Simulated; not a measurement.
InPt under changes of volume

One of the cells (18.774 Å³/atom); the others are scaled copies at fixed shape and fractional positions:

```
Pt In
1.0
     1.58244    0.91362    4.32863
    -1.58244    0.91362    4.32863
     0.00000   -1.82725    4.32863
Pt In
1 1
Direct
  0.00000 0.00000 0.00000
  0.50000 0.50000 0.50000
```

The cell comes from a database or a generator and needn't be the stable form of this composition.

| Property | Result |
| --- | --- |
| Program | unnamed code |
| Functional | PBEsol |
| Potentials or basis | built-in PAW |
| Cutoff | 420 eV (not typed: the program's choice for these potentials) |
| k mesh | 10 × 10 × 10 |
| Occupations | fermi-dirac, width 0.05 eV |
| Spin | no spin polarisation |

| volume (Å³/atom) | energy over the lowest point (meV/atom) | pressure (GPa) |
| --- | --- | --- |
| 17.648 | 0.32 | 1.9 |
| 18.023 | 0.00 | -1.4 |
| 18.399 | ? | ? |
| 18.774 | 20.06 | -6.8 |
| 19.150 | 38.72 | -9.0 |
| 19.525 | 62.14 | -10.9 |
| 19.901 | 89.71 | -12.5 |

**Question.** What does the run at 18.399 Å³/atom give?

**Answer.** Energy over the lowest point 6.89 meV/atom; pressure -4.3 GPa.

Worked out: A Birch-Murnaghan fit of order 3 (a polynomial in V^(-2/3)) to the other rows has its minimum at 17.85 Å³/atom with B0 = V·E''(V) = 156 GPa and B' = 5.5 at fixed shape and positions, which overstates the stiffness. It gives 6.90 meV/atom at 18.399 Å³/atom, against the run's 6.89, and -dE/dV = -4.3 GPa, against -4.3.

Energies are extrapolated to zero smearing.

Caveats: the PAW data sets come from PBE, with cores solved anew for the run's functional, which leaves a small shift of forces and pressure.

Time and hardware: 7 timed runs behind this (PBEsol single point; inputs of 2 atoms) took 2.3 to 3.2 s of wall time each (median 2.5 s), on 2 threads of Arm Neoverse V1. Launch command: `dft run input.yaml --threads 2 --pin off --max-ram 5632MiB --backend cpu --events-out ev --progress --plain --runs-dir out`. The hosts were shared, and the program was a development build.
